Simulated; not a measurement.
# TiO2: Nb on a Ti site

Aim: put Nb on a Ti site into a supercell of TiO2, relax it, and see where its spin, its levels and any extra charge sit.

Computed with an electronic-structure code (DFT PBE, scalar-relativistic, plane waves, PAW, unless a step's input says otherwise).

## (1) The structure to begin with

The structure is tetragonal, space group P4_2/mnm (No. 136). Conventional cell: a = 4.592 Å, b = 4.592 Å, c = 2.957 Å, α = 90.00°, β = 90.00°, γ = 90.00°. Ti (site symmetry mmm) is surrounded by 6 O at 1.95 to 1.98 Å. O (site symmetry m2m) is surrounded by 3 Ti at 1.95 to 1.98 Å.

Structure file:

```
Ti O
1.0
    -4.59220   -4.59220    2.95740
    -4.59220    4.59220    2.95740
    -9.18440    0.00000   -5.91480
Ti O
16 32
Direct
  0.00000 0.00000 0.00000
  0.25000 0.25000 0.75000
  0.50000 0.50000 0.00000
  0.50000 0.50000 0.50000
  0.75000 0.75000 0.25000
  0.75000 0.75000 0.75000
  0.00000 0.00000 0.50000
  0.25000 0.25000 0.25000
  0.00000 0.50000 0.00000
  0.25000 0.75000 0.75000
  0.50000 0.00000 0.50000
  0.50000 0.00000 0.00000
  0.75000 0.25000 0.75000
  0.75000 0.25000 0.25000
  0.00000 0.50000 0.50000
  0.25000 0.75000 0.25000
  0.77128 0.07624 0.92376
  0.02128 0.32624 0.67376
  0.27128 0.57624 0.92376
  0.27128 0.57624 0.42376
  0.52128 0.82624 0.17376
  0.52128 0.82624 0.67376
  0.77128 0.07624 0.42376
  0.02128 0.32624 0.17376
  0.17376 0.97872 0.82624
  0.42376 0.22872 0.57624
  0.67376 0.47872 0.82624
  0.67376 0.47872 0.32624
  0.92376 0.72872 0.07624
  0.92376 0.72872 0.57624
  0.17376 0.97872 0.32624
  0.42376 0.22872 0.07624
  0.97872 0.67376 0.82624
  0.22872 0.92376 0.57624
  0.47872 0.17376 0.32624
  0.47872 0.17376 0.82624
  0.72872 0.42376 0.57624
  0.72872 0.42376 0.07624
  0.97872 0.67376 0.32624
  0.22872 0.92376 0.07624
  0.07624 0.27128 0.92376
  0.32624 0.52128 0.67376
  0.57624 0.77128 0.92376
  0.57624 0.77128 0.42376
  0.82624 0.02128 0.17376
  0.82624 0.02128 0.67376
  0.07624 0.27128 0.42376
  0.32624 0.52128 0.17376
```

The runs take a perfect supercell of 48 atoms; the defect goes to fractional position (0.000, 0.000, 0.000).

## (2) The perfect supercell

input.yaml

```yaml
crystal:
  lattice:
    - [-4.5922, -4.5922, 2.9574]
    - [-4.5922, 4.5922, 2.9574]
    - [-9.1844, 0.0, -5.9148]
  atoms:
    - { symbol: Ti, position: [0.0, 0.0, 0.0] }
    - { symbol: Ti, position: [0.25, 0.25, 0.75] }
    - { symbol: Ti, position: [0.5, 0.5, 0.0] }
    - { symbol: Ti, position: [0.5, 0.5, 0.5] }
    - { symbol: Ti, position: [0.75, 0.75, 0.25] }
    - { symbol: Ti, position: [0.75, 0.75, 0.75] }
    - { symbol: Ti, position: [0.0, 0.0, 0.5] }
    - { symbol: Ti, position: [0.25, 0.25, 0.25] }
    - { symbol: Ti, position: [0.0, 0.5, 0.0] }
    - { symbol: Ti, position: [0.25, 0.75, 0.75] }
    - { symbol: Ti, position: [0.5, 0.0, 0.5] }
    - { symbol: Ti, position: [0.5, 0.0, 0.0] }
    - { symbol: Ti, position: [0.75, 0.25, 0.75] }
    - { symbol: Ti, position: [0.75, 0.25, 0.25] }
    - { symbol: Ti, position: [0.0, 0.5, 0.5] }
    - { symbol: Ti, position: [0.25, 0.75, 0.25] }
    - { symbol: O, position: [0.77128, 0.07624, 0.92376] }
    - { symbol: O, position: [0.02128, 0.32624, 0.67376] }
    - { symbol: O, position: [0.27128, 0.57624, 0.92376] }
    - { symbol: O, position: [0.27128, 0.57624, 0.42376] }
    - { symbol: O, position: [0.52128, 0.82624, 0.17376] }
    - { symbol: O, position: [0.52128, 0.82624, 0.67376] }
    - { symbol: O, position: [0.77128, 0.07624, 0.42376] }
    - { symbol: O, position: [0.02128, 0.32624, 0.17376] }
    - { symbol: O, position: [0.17376, 0.97872, 0.82624] }
    - { symbol: O, position: [0.42376, 0.22872, 0.57624] }
    - { symbol: O, position: [0.67376, 0.47872, 0.82624] }
    - { symbol: O, position: [0.67376, 0.47872, 0.32624] }
    - { symbol: O, position: [0.92376, 0.72872, 0.07624] }
    - { symbol: O, position: [0.92376, 0.72872, 0.57624] }
    - { symbol: O, position: [0.17376, 0.97872, 0.32624] }
    - { symbol: O, position: [0.42376, 0.22872, 0.07624] }
    - { symbol: O, position: [0.97872, 0.67376, 0.82624] }
    - { symbol: O, position: [0.22872, 0.92376, 0.57624] }
    - { symbol: O, position: [0.47872, 0.17376, 0.32624] }
    - { symbol: O, position: [0.47872, 0.17376, 0.82624] }
    - { symbol: O, position: [0.72872, 0.42376, 0.57624] }
    - { symbol: O, position: [0.72872, 0.42376, 0.07624] }
    - { symbol: O, position: [0.97872, 0.67376, 0.32624] }
    - { symbol: O, position: [0.22872, 0.92376, 0.07624] }
    - { symbol: O, position: [0.07624, 0.27128, 0.92376] }
    - { symbol: O, position: [0.32624, 0.52128, 0.67376] }
    - { symbol: O, position: [0.57624, 0.77128, 0.92376] }
    - { symbol: O, position: [0.57624, 0.77128, 0.42376] }
    - { symbol: O, position: [0.82624, 0.02128, 0.17376] }
    - { symbol: O, position: [0.82624, 0.02128, 0.67376] }
    - { symbol: O, position: [0.07624, 0.27128, 0.42376] }
    - { symbol: O, position: [0.32624, 0.52128, 0.17376] }
basis:
  ecutwfc: 420
  fft_grid_basis: typed
kpoints:
  mp_grid: { grid: [2, 2, 1] }
hamiltonian:
  xc: pbe
  pseudopotentials: { kind: paw }
scf:
  occupations: { method: gaussian, width: 0.05 }
output:
  forces: true
  stress: false
  eigenvalues: true
  bader: false
  write_density: true
  volumetric_format: npy
```

Launch:

```console
> dft run input.yaml --threads 4 --pin off --max-ram 10240MiB --backend cpu --events-out ev --progress --plain --runs-dir out
```

Output, cut to the lines that bear on the results:

```text
Warning: RAYON_NUM_THREADS=4 ignored (pool sized by the plan → 4); use --threads N
[...]
Pseudopotentials: kind: paw
Pseudopotential: Ti, paw, valence charge 12, recommended cutoff 420 eV (normal), Ti.paw
Pseudopotential: O, paw, valence charge 6, recommended cutoff 420 eV (normal), O.paw
Functional definition: PBE
[...]
Crystal: 48 atoms, lattice volume = 498.932 Å³
Basis set: ecut = 420 eV, 9765 PW (Γ), exchange–correlation on 96×96×150 points (8 copies of the dense FFT grid, shifted against one another)
Bands: 240, of which v1, the nominal top of the filled ones, is band 192 counted from 1 (191 counted from 0)
Symmetry: 32 space group operations
Space group: P42/mnm (ITA 136), of the structure as read, at distance tolerance 7.9e-5 Å
[...]
SCF iter   7: F=-58218.041797 eV  HF=-58218.041797 eV  |F-HF|=6.89e-8  |Δ(HF+E_count)|=   8.25e-7  Δρ=3.67e-6  dr2=6.62e-8  ethr=2.60e-11  ⟨swp⟩=5.0  Hψ=2741  notcnv=0
[...]
SCF converged after 7 iterations
Free energy (F): -58218.041797 eV
[...]
E sigma→0 (E₀):  -58218.041797 eV
Fermi energy:    10.097296 eV
[...]
--- Forces (eV/Å), atoms counted from 1 ---
  atom   1  Ti     0.00000000    -0.00000000     0.00000000
  atom   2  Ti    -0.00000000    -0.00000000    -0.00000000
  atom   3  Ti    -0.00000000     0.00000000     0.00000000
  atom   4  Ti     0.00000000    -0.00000000    -0.00000000
  atom   5  Ti     0.00000000    -0.00000000     0.00000000
  atom   6  Ti     0.00000000    -0.00000000     0.00000000
  atom   7  Ti    -0.00000000     0.00000000     0.00000000
  atom   8  Ti     0.00000000    -0.00000000     0.00000000
[...]
--- Band table (eV) ---
[...]
```

Run time: 2.8 s. Hardware: 4 threads of AMD EPYC 9R45 (Zen 5), shared host; peak memory 1.8 GiB.

## (3) Relaxing the defect cell

Atoms within 3.2 Å of the site are nudged at random by about 0.03 Å and given small starting moments, so that symmetry and spin can break.

Edit input.yaml of step 2 so:

```diff
@@ -6,7 +6,7 @@
   atoms:
-    - { symbol: Ti, position: [0.0, 0.0, 0.0] }
-    - { symbol: Ti, position: [0.25, 0.25, 0.75] }
+    - { symbol: Nb, position: [0.0047730919, 0.0043404427, -0.0043539685], spin: 0.5 }
+    - { symbol: Ti, position: [0.2528548831, 0.2504515287, 0.7484109882] }
     - { symbol: Ti, position: [0.5, 0.5, 0.0] }
     - { symbol: Ti, position: [0.5, 0.5, 0.5] }
-    - { symbol: Ti, position: [0.75, 0.75, 0.25] }
+    - { symbol: Ti, position: [0.7441279583, 0.7484891287, 0.2510641307] }
     - { symbol: Ti, position: [0.75, 0.75, 0.75] }
@@ -22,3 +22,3 @@
     - { symbol: Ti, position: [0.25, 0.75, 0.25] }
-    - { symbol: O, position: [0.77128, 0.07624, 0.92376] }
+    - { symbol: O, position: [0.771507854, 0.0736588382, 0.9170903611], spin: 0.5 }
     - { symbol: O, position: [0.02128, 0.32624, 0.67376] }
@@ -30,3 +30,3 @@
     - { symbol: O, position: [0.02128, 0.32624, 0.17376] }
-    - { symbol: O, position: [0.17376, 0.97872, 0.82624] }
+    - { symbol: O, position: [0.1690845207, 0.98017938, 0.830858681], spin: 0.5 }
     - { symbol: O, position: [0.42376, 0.22872, 0.57624] }
@@ -34,3 +34,3 @@
     - { symbol: O, position: [0.67376, 0.47872, 0.32624] }
-    - { symbol: O, position: [0.92376, 0.72872, 0.07624] }
+    - { symbol: O, position: [0.9236423852, 0.721005789, 0.0766091361], spin: 0.5 }
     - { symbol: O, position: [0.92376, 0.72872, 0.57624] }
@@ -45,4 +45,4 @@
     - { symbol: O, position: [0.97872, 0.67376, 0.32624] }
-    - { symbol: O, position: [0.22872, 0.92376, 0.07624] }
-    - { symbol: O, position: [0.07624, 0.27128, 0.92376] }
+    - { symbol: O, position: [0.2308656296, 0.9274538033, 0.0758160194], spin: 0.5 }
+    - { symbol: O, position: [0.0642385368, 0.2814349921, 0.9226122362], spin: 0.5 }
     - { symbol: O, position: [0.32624, 0.52128, 0.67376] }
@@ -50,3 +50,3 @@
     - { symbol: O, position: [0.57624, 0.77128, 0.42376] }
-    - { symbol: O, position: [0.82624, 0.02128, 0.17376] }
+    - { symbol: O, position: [0.8287662234, 0.0199111746, 0.1712515346], spin: 0.5 }
     - { symbol: O, position: [0.82624, 0.02128, 0.67376] }
@@ -54,2 +54,4 @@
     - { symbol: O, position: [0.32624, 0.52128, 0.17376] }
+magnetization:
+  spin_polarized: true
 basis:
@@ -67,5 +69,10 @@
   stress: false
-  eigenvalues: true
+  eigenvalues: false
   bader: false
-  write_density: true
+  write_density: false
   volumetric_format: npy
+  populations: true
+relax:
+  adjacent_minimum: "off"
+  max_steps: 25
+  f_tol: 0.05
```

Launch:

```console
> dft run input.yaml --threads 4 --pin off --max-ram 10240MiB --backend cpu --events-out ev --progress --plain --runs-dir out
```

Output:

```text
settings of this run that can trade accuracy for cost: output.eigenvalues: false. Do not mix this run's numbers with those of runs without the same settings; the input reference describes each key
Warning: RAYON_NUM_THREADS=4 ignored (pool sized by the plan → 4); use --threads N
Engine: dft, x86_64-unknown-linux-gnu
[... 1 set-up line as earlier in the session ...]
Pseudopotential: Nb, paw, valence charge 13, recommended cutoff 420 eV (normal), Nb.paw
[... 3 set-up lines as earlier in the session ...]
  parameter kappa = 0.804
  parameter beta = 0.06672455060314922
  exchange = pbe_x(kappa = kappa, mu = beta*pi^2/3)
  correlation = pbe_c(beta = beta)
Crystal: 48 atoms, lattice volume = 498.932 Å³
Basis set: ecut = 420 eV, 9765 PW (Γ), exchange–correlation on 96×96×150 points (8 copies of the dense FFT grid, shifted against one another)
Bands: 243, of which v1, the nominal top of the filled ones, is band 193 counted from 1 (192 counted from 0)
Symmetry: 1 space group operations
Space group: P1 (ITA 1), of the structure as read, at distance tolerance 7.9e-5 Å
Magnetic group: BNS 1.1 (UNI 1), of the structure as read, at distance tolerance 7.9e-5 Å
k-points: 4
Non-local potential: Nb, projectors of the file, l = 0: 3, l = 1: 2, l = 2: 2, l = 3: 1
Non-local potential: Ti, projectors of the file, l = 0: 3, l = 1: 2, l = 2: 3, l = 3: 1
Non-local potential: O, projectors of the file, l = 0: 2, l = 1: 2, l = 2: 1
PAW form: soft (Blöchl's): semilocal exchange-correlation on the pseudo side does not see the compensation charge
PAW one-centre angular grid: Nb, 590 points (default); XC on 64 Gauss nodes
PAW one-centre angular grid: Ti, 590 points (default); XC on 64 Gauss nodes
PAW one-centre angular grid: O, 110 points (default); XC on 64 Gauss nodes
Initial density: superposition of atomic densities (chi_scale 0.1, normalization cell, long waves kept (reshape's long-wave potential 0.06 eV rms))
Starting moments: Σ|m| = 3.5 μB on 7 of 48 sites
Initial wavefunctions: pseudopotential atomic-orbital guess
Functional: x = pbe(κ = 0.804, μ = 0.2195149727645171), c = pbe(β = 0.06672455060314922)
SCF iter   1: F=—  HF=-60256.394956 eV  |F-HF|=—  |Δ(HF+E_count)|=         —  Δρ=3.68e-2 (↑3.68e-2 ↓3.45e-2)  dr2=3.11e1  dr2_m=7.55e-1  M=0.289 μB ∫|m|=1.259 μB  β_m=0.30  ethr=3.10e-3  ⟨swp⟩=4.9  Hψ=7081  notcnv=0  defer=8
Mixer restart at iter 1: flushing history
preconditioner: auto → Kerker (q_TF=auto, 2.613 Å⁻¹)  [metal: Δε(μ)=0.011 eV  Ē_g=9.688 eV  σ=0.050 eV  W_gap=0.12  n_scr=140 (ndim 8)  ℏωp=26.7 eV  f_vac=0.000  D(μ)=21.83/eV (n_scr^D=190)]
spin=Collinear: Kerker preconditioning applied to the charge; magnetization (m = ρ↑ − ρ↓) channel mixes plain (no charge-response kernel on spin).
SCF iter   2: F=—  HF=-60258.742718 eV  |F-HF|=—  |Δ(HF+E_count)|=    2.35e0  Δρ=2.51e-2 (↑2.37e-2 ↓2.51e-2)  dr2=1.30e1  dr2_m=5.16e-1  M=0.110 μB ∫|m|=0.858 μB  β_m=0.51  ethr=3.10e-3  ⟨swp⟩=2.0  Hψ=2302  notcnv=0  defer=332
SCF iter   3: F=—  HF=-60267.445643 eV  |F-HF|=—  |Δ(HF+E_count)|=    8.70e0  Δρ=1.47e-2 (↑1.29e-2 ↓1.47e-2)  dr2=4.04e0  dr2_m=8.99e-2  M=0.006 μB ∫|m|=0.324 μB  β_m=0.56  ethr=3.10e-3  ⟨swp⟩=2.1  Hψ=2917  notcnv=0  defer=332
SCF iter   4: F=—  HF=-60268.884799 eV  |F-HF|=—  |Δ(HF+E_count)|=    1.44e0  Δρ=7.18e-3 (↑7.18e-3 ↓7.02e-3)  dr2=1.02e0  dr2_m=5.25e-3  M=-0.072 μB ∫|m|=0.173 μB  β_m=0.58  ethr=1.05e-3  ⟨swp⟩=2.2  Hψ=3086  notcnv=0  defer=340
SCF iter   5: F=—  HF=-60268.798700 eV  |F-HF|=—  |Δ(HF+E_count)|=   8.61e-2  Δρ=3.98e-3 (↑3.98e-3 ↓3.95e-3)  dr2=3.76e-1  dr2_m=1.00e-3  M=-0.048 μB ∫|m|=0.085 μB  β_m=0.59  ethr=2.66e-4  ⟨swp⟩=2.2  Hψ=3529  notcnv=0  defer=345
SCF iter   6: F=—  HF=-60268.886855 eV  |F-HF|=—  |Δ(HF+E_count)|=   8.82e-2  Δρ=1.69e-3 (↑1.69e-3 ↓1.63e-3)  dr2=7.79e-2  dr2_m=2.35e-4  M=-0.069 μB ∫|m|=0.090 μB  β_m=0.69  ethr=9.75e-5  ⟨swp⟩=2.0  Hψ=2667  notcnv=0  defer=345
[... 125 lines left out ...]
    - { symbol: O, position: [0.2712085121331659, 0.5777452970680036, 0.9240530617511842] }
    - { symbol: O, position: [0.27216803993027494, 0.575849424096889, 0.4248180290476978] }
    - { symbol: O, position: [0.5232575635564269, 0.8271892660925092, 0.17397991107390892] }
    - { symbol: O, position: [0.5215073912670425, 0.8264663336518434, 0.6738496968822998] }
    - { symbol: O, position: [0.7713676235616617, 0.07720823592072444, 0.424164081732169] }
    - { symbol: O, position: [0.021719545478938597, 0.3260471523801166, 0.17366592928769733] }
    - { symbol: O, position: [0.17466178250244435, 0.9777361214406906, 0.8235605890487675] }
    - { symbol: O, position: [0.42390962473994587, 0.22828687238280237, 0.5745829520708032] }
    - { symbol: O, position: [0.6727520488939839, 0.4780181902102699, 0.8254004611107548] }
    - { symbol: O, position: [0.673129577419593, 0.4784874213253662, 0.32590659300119323] }
    - { symbol: O, position: [0.9218834622723004, 0.7255848449584803, 0.07677973272513339] }
    - { symbol: O, position: [0.9233004298831211, 0.7280765445874078, 0.5756101715690118] }
    - { symbol: O, position: [0.17380234727111182, 0.9781005611303863, 0.3254916632016865] }
    - { symbol: O, position: [0.42327292553704254, 0.2280600573120361, 0.07534371658434325] }
    - { symbol: O, position: [0.9781115395767248, 0.6740656700183603, 0.825799345436739] }
    - { symbol: O, position: [0.2283726539172781, 0.9230373806137065, 0.5754158989461284] }
    - { symbol: O, position: [0.4781864845459629, 0.17379527909283343, 0.32578961187123145] }
    - { symbol: O, position: [0.4762593464042708, 0.1729220306109278, 0.825612387382388] }
    - { symbol: O, position: [0.7273680171649816, 0.42434018575191057, 0.5747380246047599] }
    - { symbol: O, position: [0.7285770010105167, 0.4225272092634714, 0.07554429455506428] }
    - { symbol: O, position: [0.979206705757873, 0.6742339005440647, 0.3252650654279238] }
    - { symbol: O, position: [0.22898928495173546, 0.9225632639335524, 0.07630380503179426] }
    - { symbol: O, position: [0.07776822217278351, 0.2748791520995524, 0.9226286999004554] }
    - { symbol: O, position: [0.3265960511228345, 0.5216841394950569, 0.6736603503335433] }
    - { symbol: O, position: [0.5766296415558952, 0.7721301552135843, 0.924284268049038] }
    - { symbol: O, position: [0.57576642664402, 0.7719609314299974, 0.4249625392159009] }
    - { symbol: O, position: [0.8246784712102211, 0.022575128709562742, 0.17606615470432302] }
    - { symbol: O, position: [0.8259565517433114, 0.022211777828231555, 0.6741044758032776] }
    - { symbol: O, position: [0.07639440454695721, 0.27228074952648085, 0.42391409418160153] }
    - { symbol: O, position: [0.32691040232699053, 0.5222020813247634, 0.17406024690439129] }
--- Löwdin populations: 48 sites ---
  site symbol       q [e]    m [muB]
     0     Nb     11.4866    -0.0505
     1     Ti     10.6574    -0.0523
     2     Ti     10.6363    -0.0208
     3     Ti     10.6622    -0.0590
     4     Ti     10.6573    -0.0526
     5     Ti     10.6360    -0.0203
     6     Ti     10.6353    -0.0205
     7     Ti     10.6361    -0.0202
     8     Ti     10.6410    -0.0289
     9     Ti     10.6408    -0.0255
    10     Ti     10.6405    -0.0247
    11     Ti     10.6386    -0.0472
    12     Ti     10.6419    -0.0443
    13     Ti     10.6408    -0.0256
    14     Ti     10.6423    -0.0473
    15     Ti     10.6419    -0.0445
    16      O      6.6339     0.0037
    17      O      6.6488     0.0042
    18      O      6.6521     0.0020
    19      O      6.6342     0.0040
    20      O      6.6509     0.0038
    21      O      6.6478     0.0019
    22      O      6.6487     0.0019
    23      O      6.6529     0.0019
    24      O      6.6302     0.0027
    25      O      6.6305     0.0038
    26      O      6.6503     0.0021
    27      O      6.6304     0.0039
    28      O      6.6292     0.0031
    29      O      6.6484     0.0021
    30      O      6.6484     0.0021
    31      O      6.6495     0.0021
    32      O      6.6526     0.0019
    33      O      6.6486     0.0019
    34      O      6.6474     0.0019
    35      O      6.6509     0.0038
    36      O      6.6343     0.0040
    37      O      6.6522     0.0020
    38      O      6.6488     0.0042
    39      O      6.6341     0.0037
    40      O      6.6289     0.0031
    41      O      6.6304     0.0039
    42      O      6.6495     0.0021
    43      O      6.6307     0.0038
    44      O      6.6304     0.0028
    45      O      6.6481     0.0020
    46      O      6.6485     0.0021
    47      O      6.6502     0.0020
  spilling = 0.003359 (of n_electrons = 385.000000)
settings of this run that can trade accuracy for cost: output.eigenvalues: false. Do not mix this run's numbers with those of runs without the same settings; the input reference describes each key
```

Run time: 62 s. Hardware: 4 threads of AMD EPYC 9R45 (Zen 5), shared host; peak memory 2.7 GiB.

```csv
step,energy from step 1 (eV),largest force component (eV/Å)
1,0.000,2.139
2,-0.282,0.632
3,-0.353,0.167
4,-0.358,0.024
```

(Continued in part 2 of 4.)
